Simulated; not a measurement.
# CsO2: trial inputs, part 2 of 2

Aim: change settings of a sound input for CsO2 at random, sound and unsound, see how each run ends, and step back from each failure until it runs.

DFT PBE, scalar-relativistic, plane waves, PAW for the reference; the trials change it, as their inputs show. Earlier steps stand in the parts before.

These settings were drawn at random to show what each does; none of the numbers is a converged property of the crystal.

The input of step 2, to which the differences refer:

```yaml
crystal:
  lattice:
    - [-2.2385, 2.2385, 3.675]
    - [2.2385, -2.2385, 3.675]
    - [2.2385, 2.2385, -3.675]
  atoms:
    - { symbol: Cs, position: [0.0, 0.0, 0.0] }
    - { symbol: O, position: [0.4189, 0.4189, 0.0] }
    - { symbol: O, position: [0.5811, 0.5811, 0.0] }
basis:
  ecutwfc: 420
kpoints:
  mp_grid: { grid: [4, 4, 4] }
hamiltonian:
  xc: pbe
scf:
  occupations: { method: gaussian, width: 0.1 }
output:
  forces: true
  stress: true
  eigenvalues: true
```

## Step 6: Trial 4

Contents of input.yaml:

```yaml
crystal:
  lattice:
    - [-2.2385, 2.2385, 3.675]
    - [2.2385, -2.2385, 3.675]
    - [2.2385, 2.2385, -3.675]
  atoms:
    - { symbol: Cs, position: [0.0, 0.0, 0.0], spin: 4.0 }
    - { symbol: O, position: [0.4189, 0.4189, 0.0] }
    - { symbol: O, position: [0.5811, 0.5811, 0.0] }
basis:
  ecutwfc: 420
kpoints:
  mp_grid: { grid: [1, 1, 1] }
hamiltonian:
  xc: pbe
  hubbard: { sites: [{ species: O, l: p, u_eff: 3.4 }] }
  dispersion: d3bj
scf:
  occupations: { method: cold, width: 0.0061 }
  lower_state_search: "off"
  convergence: { dr2_threshold: "1e-4 eV" }
output:
  forces: true
  stress: true
  eigenvalues: true
  populations: true
magnetization:
  spin_polarized: true
```

Launch:

```bash
$ dft run input.yaml --threads 1 --pin off --max-ram 1331MiB --backend cpu --events-out ev --progress --plain --runs-dir out
```

What it wrote:

```text
Warning: scf.convergence.dr2_threshold = 1e-4 eV is looser than this run's default, which is 1e-7 eV or tighter. The error in the forces grows as the threshold's square root, so leave the key out unless less accurate forces are enough
Warning: output.stress: scf.convergence.dr2_threshold = 1e-4 eV is looser than the 3e-10 eV advised for a printed stress (1e-10 eV for each atom of the cell: 3). What an SCF threshold leaves in a stress goes as its square root, and in the free energy as the threshold itself, and one threshold admits the most on a small cell: of the crystals measured, under no hybrid functional and no lock of the moments, on runs that ended without the residual-converged pass, on stresses that held no estimate of that error, the worst erred by over 100 MPa in a component at 1e-7 eV an atom and by under 5 at 1e-10. Set scf.convergence.dr2_threshold to 3e-10 eV or tighter. The threshold is an SCF's pass mark: one that does not reach it within its budget of iterations ends unconverged, or closes short of it on a stop that the run arms, and scf.convergence.dr2_threshold's page says what that costs each kind of run
Warning: RAYON_NUM_THREADS=1 ignored (pool sized by the plan → 1); use --threads N
Cs: projections on atomic orbitals take those of the free atom [Kr 4d10] 5s2 5p6 6s1, of charge +0.00 (hamiltonian.pseudopotentials.projection_atoms); the dataset's partial waves leave at most 8.5e-6 of an orbital's norm unspanned inside its sphere
O: projections on atomic orbitals take those of the free atom [He] 2s2 2p4, of charge +0.00 (hamiltonian.pseudopotentials.projection_atoms); the dataset's partial waves leave at most 1.9e-8 of an orbital's norm unspanned inside its sphere
Engine: dft, x86_64-unknown-linux-gnu
Pseudopotentials: kind: paw
Pseudopotential: Cs, paw, valence charge 9, recommended cutoff 420 eV (normal), Cs.paw
Pseudopotential: O, paw, valence charge 6, recommended cutoff 420 eV (normal), O.paw
Functional definition: PBE
  parameter kappa = 0.804
  parameter beta = 0.06672455060314922
  exchange = pbe_x(kappa = kappa, mu = beta*pi^2/3)
  correlation = pbe_c(beta = beta)
Crystal: 3 atoms, lattice volume = 73.660 Å³
Basis set: ecut = 420 eV, 1461 PW (Γ), exchange–correlation on 72×72×72 points (8 copies of the dense FFT grid, shifted against one another)
Bands: 17, of which v1, the nominal top of the filled ones, is band 11 counted from 1 (10 counted from 0)
Symmetry: 16 space group operations
Space group: I4/mmm (ITA 139), of the structure as read, at distance tolerance 4.2e-5 Å
Magnetic group: BNS 139.531 (UNI 1191), of the structure as read, at distance tolerance 4.2e-5 Å
k-points: 1
Non-local potential: Cs, projectors of the file, l = 0: 3, l = 1: 2, l = 2: 2, l = 3: 2
Non-local potential: O, projectors of the file, l = 0: 2, l = 1: 2, l = 2: 1
PAW form: soft (Blöchl's): semilocal exchange-correlation on the pseudo side does not see the compensation charge
PAW one-centre angular grid: Cs, 194 points (default); XC on 64 Gauss nodes
PAW one-centre angular grid: O, 110 points (default); XC on 64 Gauss nodes
Initial density: superposition of atomic densities (chi_scale 0.1, normalization cell, long waves kept (reshape's long-wave potential 0.00 eV rms))
Starting moments: Σ|m| = 4 μB on 1 of 3 sites
Initial wavefunctions: pseudopotential atomic-orbital guess
Functional: x = pbe(κ = 0.804, μ = 0.2195149727645171), c = pbe(β = 0.06672455060314922)
SCF iter   1: F=—  HF=-6798.498470 eV  |F-HF|=—  |Δ(HF+E_count)|=         —  Δρ=9.20e-2 (↑5.68e-2 ↓9.20e-2)  dr2=9.83e0  dr2_m=2.44e0  M=1.000 μB ∫|m|=1.015 μB  β_m=0.30  ethr=3.10e-3  ⟨swp⟩=7.0  Hψ=215  notcnv=0
preconditioner: auto → Kerker (q_TF=auto, 2.213 Å⁻¹)  [metal: Δε(μ)=1.140 eV  Ē_g=11.265 eV  σ=0.006 eV  W_gap=0.50  n_scr=14 (ndim 8)  ℏωp=17.8 eV  f_vac=0.000  D(μ)=241.61/eV (n_scr^D=11508)]
spin=Collinear: Kerker preconditioning applied to the charge; magnetization (m = ρ↑ − ρ↓) channel mixes plain (no charge-response kernel on spin).
SCF iter   2: F=—  HF=-6798.370502 eV  |F-HF|=—  |Δ(HF+E_count)|=   1.28e-1  S|Δr|=    0.00e0  Δρ=6.12e-2 (↑3.93e-2 ↓6.12e-2)  dr2=2.87e0  dr2_m=1.35e0  M=1.000 μB ∫|m|=1.014 μB  β_m=0.30  ethr=3.10e-3  ⟨swp⟩=2.5  Hψ=86  notcnv=0  defer=2
SCF iter   3: F=—  HF=-6798.501218 eV  |F-HF|=—  |Δ(HF+E_count)|=   1.31e-1  S|Δr|=    0.00e0  Δρ=3.88e-2 (↑3.37e-2 ↓3.88e-2)  dr2=6.96e-1  dr2_m=7.59e-1  M=1.000 μB ∫|m|=1.014 μB  β_m=0.30  ethr=3.10e-3  ⟨swp⟩=2.5  Hψ=65  notcnv=0  defer=2
SCF iter   4: F=—  HF=-6798.720269 eV  |F-HF|=—  |Δ(HF+E_count)|=   2.19e-1  S|Δr|=    0.00e0  Δρ=2.67e-2 (↑2.67e-2 ↓2.46e-2)  dr2=1.22e-1  dr2_m=4.10e-1  M=1.000 μB ∫|m|=1.014 μB  β_m=0.30  ethr=3.10e-3  ⟨swp⟩=3.0  Hψ=72  notcnv=0  defer=2
SCF iter   5: F=—  HF=-6798.931711 eV  |F-HF|=—  |Δ(HF+E_count)|=   2.11e-1  S|Δr|=    0.00e0  Δρ=1.92e-2 (↑1.65e-2 ↓1.92e-2)  dr2=2.78e-2  dr2_m=2.10e-1  M=1.000 μB ∫|m|=1.014 μB  β_m=0.30  ethr=5.82e-4  ⟨swp⟩=2.0  Hψ=66  notcnv=0  defer=2
SCF iter   6: F=—  HF=-6799.047894 eV  |F-HF|=—  |Δ(HF+E_count)|=   1.16e-1  S|Δr|=    0.00e0  Δρ=1.39e-2 (↑1.19e-2 ↓1.39e-2)  dr2=7.96e-3  dr2_m=1.11e-1  M=1.000 μB ∫|m|=1.015 μB  β_m=0.30  ethr=1.32e-4  ⟨swp⟩=2.5  Hψ=60  notcnv=0  defer=2
Mixer restart at iter 6: flushing history
spin-set hold released at iteration 6 (site moments contracting): the magnetisation degrees of freedom join the quasi-Newton model from the next iteration; the mixer history was flushed
SCF iter   7: F=—  HF=-6799.105464 eV  |F-HF|=—  |Δ(HF+E_count)|=   5.76e-2  S|Δr|=    0.00e0  Δρ=9.90e-3 (↑8.94e-3 ↓9.90e-3)  dr2=3.13e-3  dr2_m=5.92e-2  M=1.000 μB ∫|m|=1.015 μB  β_m=0.65  ethr=3.79e-5  ⟨swp⟩=2.5  Hψ=62  notcnv=0  defer=2
SCF iter   8: F=—  HF=-6799.168395 eV  |F-HF|=—  |Δ(HF+E_count)|=   6.29e-2  S|Δr|=    0.00e0  Δρ=9.55e-4 (↑5.66e-4 ↓9.55e-4)  dr2=4.13e-4  dr2_m=3.25e-4  M=1.000 μB ∫|m|=1.020 μB  β_m=0.68  ethr=1.49e-5  ⟨swp⟩=3.0  Hψ=74  notcnv=0  defer=2
SCF iter   9: F=—  HF=-6799.168605 eV  |F-HF|=—  |Δ(HF+E_count)|=   2.10e-4  S|Δr|=    0.00e0  Δρ=3.54e-4 (↑3.54e-4 ↓2.68e-4)  dr2=1.52e-4  dr2_m=4.94e-5  M=1.000 μB ∫|m|=1.021 μB  β_m=0.84  ethr=1.97e-6  ⟨swp⟩=2.0  Hψ=68  notcnv=0  defer=2
SCF iter  10: F=-6799.168617 eV  HF=-6799.168630 eV  |F-HF|=1.26e-5  |Δ(HF+E_count)|=   2.49e-5  S|Δr|=    0.00e0  Δρ=5.96e-5 (↑5.06e-5 ↓5.96e-5)  dr2=1.77e-5  dr2_m=2.74e-7  M=1.000 μB ∫|m|=1.021 μB  ethr=4.76e-7  ⟨swp⟩=8.5  Hψ=218  notcnv=0
SCF 1 converged in 10 iterations: F = -6799.168617 eV  dr2 = 1.77e-5
this state was not tested for a lower state beside it, because cold or Methfessel-Paxton smearing, or corrected tetrahedra, fill the levels in a way that the test cannot read (fill_not_monotonic; see scf.lower_state_search)
SCF converged after 10 iterations
Magnetization: 1.0000 μB (11.0000 up, 10.0000 down)
Absolute magnetization: 1.0213 μB (∫|ρ↑−ρ↓|, with the PAW one-centre terms)
Spin contamination: 0.0052 ħ² per cell (⟨S²⟩ above its minimum at these occupations)
Per-site moments (μB) at R_I (Å): [(0.0003083436460028972, 1.2700524375), (0.25160285033055235, 0.4917701249999998), (0.2516028503305523, 0.4917701249999998)]
Free energy (F): -6799.168617 eV
Harris-Foulkes:  -6799.168630 eV  (|F-HF|=1.26e-5)
Internal energy: -6799.166615 eV  (E = F + TS)
E sigma→0 (E₀):  -6799.167950 eV
Entropy (-TS):   -0.002002 eV (-0.667 meV/atom)
Fermi energy:    4.289342 eV
Step filling:    the computed levels leave a gap of 0.0000 eV = 0.0 smearing widths at the electron count; against every level under it full and every level over it empty, smearing changes F+E_penalty+E_count by -2.002 meV and its σ→0 estimate by -1.335 meV
--- Per-component energies (eV) ---
  E_band       = -123.924467
  E_kinetic    = 497.876854
  E_local      = -1308.770855  (includes V_loc(G=0)·N_el)
  E_nonlocal   = 128.732257
  E_hartree    = 487.366798
  E_xc         = -321.946094
  E_vxc        = -314.586639  (∫ρ·V_xc dr)
  E_hubbard    = 3.109574  (on-site DFT+U / exact-exchange correction)
  E_vhub       = -9.382979  (the Hubbard potential's part of the band-sum identity)
  E_paw        = -5383.189044  (= ΣΔE_a)
  E_vpaw       = -92.455451  (= ΣTr[D̂ρ^β])
  E_aug_tail   = 0.004939  (compensation charges beyond the density's cutoff)
  E_ewald      = -902.030251
  E_disp       = -0.320792  (pairwise vdW)
  E_smearing   = -0.002002  (= −TS)
  E_closure    = -0.000000  (closes the sum)
  Σ components = -6799.168617   (vs F -6799.168617, Δ=0.00e0)
--- Forces (eV/Å), atoms counted from 1 ---
  atom   1  Cs    -0.00000000    -0.00000000     0.00000000
  atom   2  O     -0.00000000     0.00000000    -9.33113874
  atom   3  O      0.00000000     0.00000000     9.33113874
  max |Σ_I F_I| component: 5.62e-23 eV/Å
--- Stress (GPa, compression-positive) ---
        7.265007       0.000000       0.000000
        0.000000       7.265007      -0.000000
        0.000000       0.000000      19.353503
  P = ⅓ Tr σ = 11.2945 GPa (112.945 kbar)
--- Band table (eV) ---
  k-point 0 ↑: bands = ["-22.2396", "-16.4018", "-9.4762", "-4.6851", "-4.6851", "-3.2822", "-3.0606", "-2.6762", "-2.6762", "2.5397", "2.5397", "7.8227", "9.1832", "10.8576", "11.1517", "11.1517", "11.5410"]
  k-point 0 ↓: bands = ["-21.7182", "-16.3994", "-8.6701", "-3.6632", "-3.6632", "-3.0536", "-2.8624", "-2.0396", "-2.0396", "4.2885", "4.2885", "7.9589", "9.2090", "10.8950", "11.3763", "11.3763", "11.5973"]
Occupation matrices written to <dir>
--- Löwdin populations: 3 sites ---
  site symbol       q [e]    m [muB]
     0     Cs      8.4244    -0.0090
     1      O      6.1973     0.5022
     2      O      6.1973     0.5022
  spilling = 0.008621 (of n_electrons = 21.000000)
```

Wall time 3.8 s (1 thread of an x86-64 CPU, shared host); peak memory 0.33 GiB.

The run converges in 10 SCF iterations on 1 irreducible k-points: pressure 11.29 GPa, largest force 9.331 eV/Å, no gap on the mesh, cell moment 1.00 μB. It warns that the SCF threshold is loose for the forces; that the state wasn't tested for a lower one; that the typed SCF threshold is loose for the stress. Under a U the state reached may not be the lowest.

## Step 7: Trial 5

input.yaml: that of step 2 with these lines changed.

```diff
@@ -10,3 +10,3 @@
 basis:
-  ecutwfc: 420
+  ecutwfc: "28 Ry"
 kpoints:
```

Launch:

```bash
$ dft run input.yaml --threads 1 --pin off --max-ram 1331MiB --backend cpu --events-out ev --progress --plain --runs-dir out
```

What it wrote (excerpt; [...] marks lines left out):

```text
Warning: basis.ecutwfc = 380.959407443832 eV is below the records' recommended 420 eV, and the density's cutoff is lower with it unless basis.ecutrho_ratio is high enough to keep the records' density cutoff: compare with a run at a higher cutoff
Warning: RAYON_NUM_THREADS=1 ignored (pool sized by the plan → 1); use --threads N
[...]
Pseudopotentials: kind: paw
Pseudopotential: Cs, paw, valence charge 9, recommended cutoff 420 eV (normal), Cs.paw
Pseudopotential: O, paw, valence charge 6, recommended cutoff 420 eV (normal), O.paw
Functional definition: PBE
[...]
Crystal: 3 atoms, lattice volume = 73.660 Å³
Basis set: ecut = 380.959407443832 eV, 1251 PW (Γ), exchange–correlation on 64×64×64 points (8 copies of the dense FFT grid, shifted against one another)
Bands: 15, of which v1, the nominal top of the filled ones, is band 11 counted from 1 (10 counted from 0)
Symmetry: 16 space group operations
Space group: I4/mmm (ITA 139), of the structure as read, at distance tolerance 4.2e-5 Å
k-points: 13 of 64
[...]
SCF iter   1: F=—  HF=-6802.476489 eV  |F-HF|=—  |Δ(HF+E_count)|=         —  Δρ=5.24e-3  dr2=2.87e-2  ethr=1.77e-3  ⟨swp⟩=6.2  Hψ=1174  notcnv=0
[...]
SCF iter   6: F=-6802.470055 eV  HF=-6802.470055 eV  |F-HF|=4.55e-9  |Δ(HF+E_count)|=   2.58e-7  Δρ=7.39e-6  dr2=2.63e-8  ethr=4.76e-10  ⟨swp⟩=7.2  Hψ=1084  notcnv=0
[...]
SCF converged after 6 iterations
Free energy (F): -6802.470055 eV
[...]
E sigma→0 (E₀):  -6802.446675 eV
Entropy (-TS):   -0.046760 eV (-15.587 meV/atom)
Fermi energy:    4.872234 eV
[...]
--- Forces (eV/Å), atoms counted from 1 ---
  atom   1  Cs     0.00000000    -0.00000000     0.00000000
  atom   2  O      0.00000000     0.00000000    -9.22560587
  atom   3  O      0.00000000     0.00000000     9.22560587
[...]
--- Stress (GPa, compression-positive) ---
       -0.195685       0.000000       0.000000
        0.000000      -0.195685      -0.000000
        0.000000       0.000000      22.524120
  P = ⅓ Tr σ = 7.3776 GPa (73.776 kbar)
--- Band table (eV; the first three rows and the last of 13) ---
  k-point 0: bands = ["-21.9965", "-16.7895", "-9.0502", "-3.7603", "-3.7603", "-3.3839", "-2.9059", "-1.9268", "-1.9268", "4.5213", "4.5213", "7.7767", "9.0701", "10.7410", "11.1802"]
[...]
```

Run time: 2.4 s. Hardware: 1 thread of an x86-64 CPU, shared host; peak memory 0.32 GiB.

The run converges in 6 SCF iterations on 13 irreducible k-points: energy 17.4 meV per atom above the reference, pressure 7.38 GPa, largest force 9.226 eV/Å, no gap on the mesh. It warns that the cutoff lies under the recommended one.

## Step 8: Trial 6

input.yaml: that of step 2 with these lines changed.

```diff
@@ -2,5 +2,5 @@
   lattice:
-    - [-2.2385, 2.2385, 3.675]
-    - [2.2385, -2.2385, 3.675]
-    - [2.2385, 2.2385, -3.675]
+    - [-2.017409798, 2.017409798, 3.3120308276]
+    - [2.017409798, -2.017409798, 3.3120308276]
+    - [2.017409798, 2.017409798, -3.3120308276]
   atoms:
```

Launch:

```bash
$ dft run input.yaml --threads 1 --pin off --max-ram 1331MiB --backend cpu --events-out ev --progress --plain --runs-dir out
```

What it wrote (excerpt; [...] marks lines left out):

```text
Warning: RAYON_NUM_THREADS=1 ignored (pool sized by the plan → 1); use --threads N
[...]
Pseudopotentials: kind: paw
Pseudopotential: Cs, paw, valence charge 9, recommended cutoff 420 eV (normal), Cs.paw
Pseudopotential: O, paw, valence charge 6, recommended cutoff 420 eV (normal), O.paw
Functional definition: PBE
[...]
Crystal: 3 atoms, lattice volume = 53.919 Å³
Basis set: ecut = 420 eV, 1055 PW (Γ), exchange–correlation on 60×60×60 points (8 copies of the dense FFT grid, shifted against one another)
Bands: 15, of which v1, the nominal top of the filled ones, is band 11 counted from 1 (10 counted from 0)
Symmetry: 16 space group operations
Space group: I4/mmm (ITA 139), of the structure as read, at distance tolerance 3.8e-5 Å
k-points: 13 of 64
[...]
SCF iter   1: F=—  HF=-6800.334914 eV  |F-HF|=—  |Δ(HF+E_count)|=         —  Δρ=1.59e-2  dr2=1.94e-1  ethr=1.77e-3  ⟨swp⟩=6.0  Hψ=1227  notcnv=0
[...]
SCF iter   6: F=-6800.279673 eV  HF=-6800.279673 eV  |F-HF|=6.50e-9  |Δ(HF+E_count)|=   5.33e-7  Δρ=1.30e-5  dr2=4.76e-8  ethr=4.76e-10  ⟨swp⟩=7.7  Hψ=1082  notcnv=0
[...]
SCF converged after 6 iterations
Free energy (F): -6800.279673 eV
[...]
E sigma→0 (E₀):  -6800.261654 eV
Entropy (-TS):   -0.036037 eV (-12.012 meV/atom)
Fermi energy:    8.133688 eV
[...]
--- Forces (eV/Å), atoms counted from 1 ---
  atom   1  Cs     0.00000000     0.00000000     0.00000000
  atom   2  O      0.00000000    -0.00000000   -24.25910591
  atom   3  O      0.00000000    -0.00000000    24.25910591
[...]
--- Stress (GPa, compression-positive) ---
       10.548337       0.000000       0.000000
        0.000000      10.548337       0.000000
       -0.000000       0.000000      85.084502
  P = ⅓ Tr σ = 35.3937 GPa (353.937 kbar)
--- Band table (eV; the first three rows and the last of 13) ---
  k-point 0: bands = ["-22.8474", "-13.4446", "-6.0149", "-2.1277", "-2.1277", "-1.0655", "0.2973", "0.9879", "0.9879", "7.4384", "7.4384", "11.9410", "11.9716", "14.4465", "15.1413"]
[...]
```

Wall time 1.9 s (1 thread of an x86-64 CPU, shared host); peak memory 0.31 GiB.

The run converges in 6 SCF iterations on 13 irreducible k-points: energy 746 meV per atom above the reference, pressure 35.39 GPa, largest force 24.259 eV/Å, no gap on the mesh.

## Step 9: Trial 7

input.yaml: that of step 2 with these lines changed.

```diff
@@ -10,5 +10,5 @@
 basis:
-  ecutwfc: 420
+  ecutwfc: "22 Ry"
 kpoints:
-  mp_grid: { grid: [4, 4, 4] }
+  mp_grid: { kspacing: 0.5 }
 hamiltonian:
@@ -16,3 +16,3 @@
 scf:
-  occupations: { method: gaussian, width: 0.1 }
+  occupations: { method: fermi_dirac }
 output:
```

Launch:

```bash
$ dft run input.yaml --threads 1 --pin off --max-ram 1331MiB --backend cpu --events-out ev --progress --plain --runs-dir out
```

What it wrote (excerpt; [...] marks lines left out):

```text
Warning: basis.ecutwfc = 299.325248705868 eV is below the records' recommended 420 eV, and the density's cutoff is lower with it unless basis.ecutrho_ratio is high enough to keep the records' density cutoff: compare with a run at a higher cutoff
Warning: RAYON_NUM_THREADS=1 ignored (pool sized by the plan → 1); use --threads N
[...]
Pseudopotentials: kind: paw
Pseudopotential: Cs, paw, valence charge 9, recommended cutoff 420 eV (normal), Cs.paw
Pseudopotential: O, paw, valence charge 6, recommended cutoff 420 eV (normal), O.paw
Functional definition: PBE
[...]
Crystal: 3 atoms, lattice volume = 73.660 Å³
Basis set: ecut = 299.325248705868 eV, 855 PW (Γ), exchange–correlation on 60×60×60 points (8 copies of the dense FFT grid, shifted against one another)
Bands: 15, of which v1, the nominal top of the filled ones, is band 11 counted from 1 (10 counted from 0)
Symmetry: 16 space group operations
Space group: I4/mmm (ITA 139), of the structure as read, at distance tolerance 4.2e-5 Å
k-points: 13 of 64
[...]
SCF iter   1: F=—  HF=-6801.635480 eV  |F-HF|=—  |Δ(HF+E_count)|=         —  Δρ=1.61e-2  dr2=8.84e-2  ethr=1.77e-3  ⟨swp⟩=5.8  Hψ=1115  notcnv=0
[...]
SCF iter   7: F=-6801.622612 eV  HF=-6801.622612 eV  |F-HF|=4.58e-9  |Δ(HF+E_count)|=   1.75e-7  Δρ=3.83e-6  dr2=9.75e-9  ethr=4.76e-10  ⟨swp⟩=5.8  Hψ=924  notcnv=0
[...]
SCF converged after 7 iterations
Free energy (F): -6801.622612 eV
[...]
E sigma→0 (E₀):  -6801.536243 eV
Entropy (-TS):   -0.172739 eV (-57.580 meV/atom)
Fermi energy:    4.920252 eV
[...]
--- Forces (eV/Å), atoms counted from 1 ---
  atom   1  Cs     0.00000000     0.00000000     0.00000000
  atom   2  O     -0.00000000    -0.00000000    -9.29576301
  atom   3  O     -0.00000000    -0.00000000     9.29576301
[...]
--- Stress (GPa, compression-positive) ---
       -0.211704       0.000000       0.000000
        0.000000      -0.211704       0.000000
        0.000000      -0.000000      22.929556
  P = ⅓ Tr σ = 7.5020 GPa (75.020 kbar)
--- Band table (eV; the first three rows and the last of 13) ---
  k-point 0: bands = ["-22.0594", "-16.7945", "-9.1212", "-3.7573", "-3.7573", "-3.3897", "-2.8844", "-1.9060", "-1.9060", "4.5763", "4.5763", "7.7708", "9.0670", "10.7451", "11.1950"]
[...]
```

It took 1.7 s on 1 thread of an x86-64 CPU, shared host; peak memory 0.31 GiB.

The run converges in 7 SCF iterations on 13 irreducible k-points: energy 321 meV per atom above the reference, pressure 7.50 GPa, largest force 9.296 eV/Å, no gap on the mesh. It warns that the cutoff lies under the recommended one.

## Step 10: The trials side by side

What follows sums up all 2 parts.

```
trial                                                                                                                                  keys drawn  first outcome  set back  last run, energy against the reference (per atom)  its CPU time
    1           the wavefunction cutoff, the SCF limits, the k-points, the occupations, the solver, the spin settings, the grid and accuracy keys      converged      none                                            6.97 eV         9.5 s
    2                                                                                                       the wavefunction cutoff, the k-points      converged      none                                          -2.84 meV         5.7 s
    3                                                                                                                the k-points, the potentials      converged      none                                                n/a         3.7 s
    4  the Hubbard term, the dispersion correction, the SCF limits, the k-points, the occupations, the search for lower states, the spin settings      converged      none                                                n/a         3.8 s
    5                                                                                                                     the wavefunction cutoff      converged      none                                           17.4 meV         2.3 s
    6                                                                                                                               the structure      converged      none                                            746 meV         1.9 s
    7                                                                                      the wavefunction cutoff, the k-points, the occupations      converged      none                                            321 meV         1.7 s
```

Of the 7 drawn inputs in this table 7 converged at once. Energies (at zero smearing) are compared only where functional, U, dispersion, potentials, charge, fields and number of atoms are the reference's. These settings were drawn at random to show what each does; none of the numbers is a converged property of the crystal.
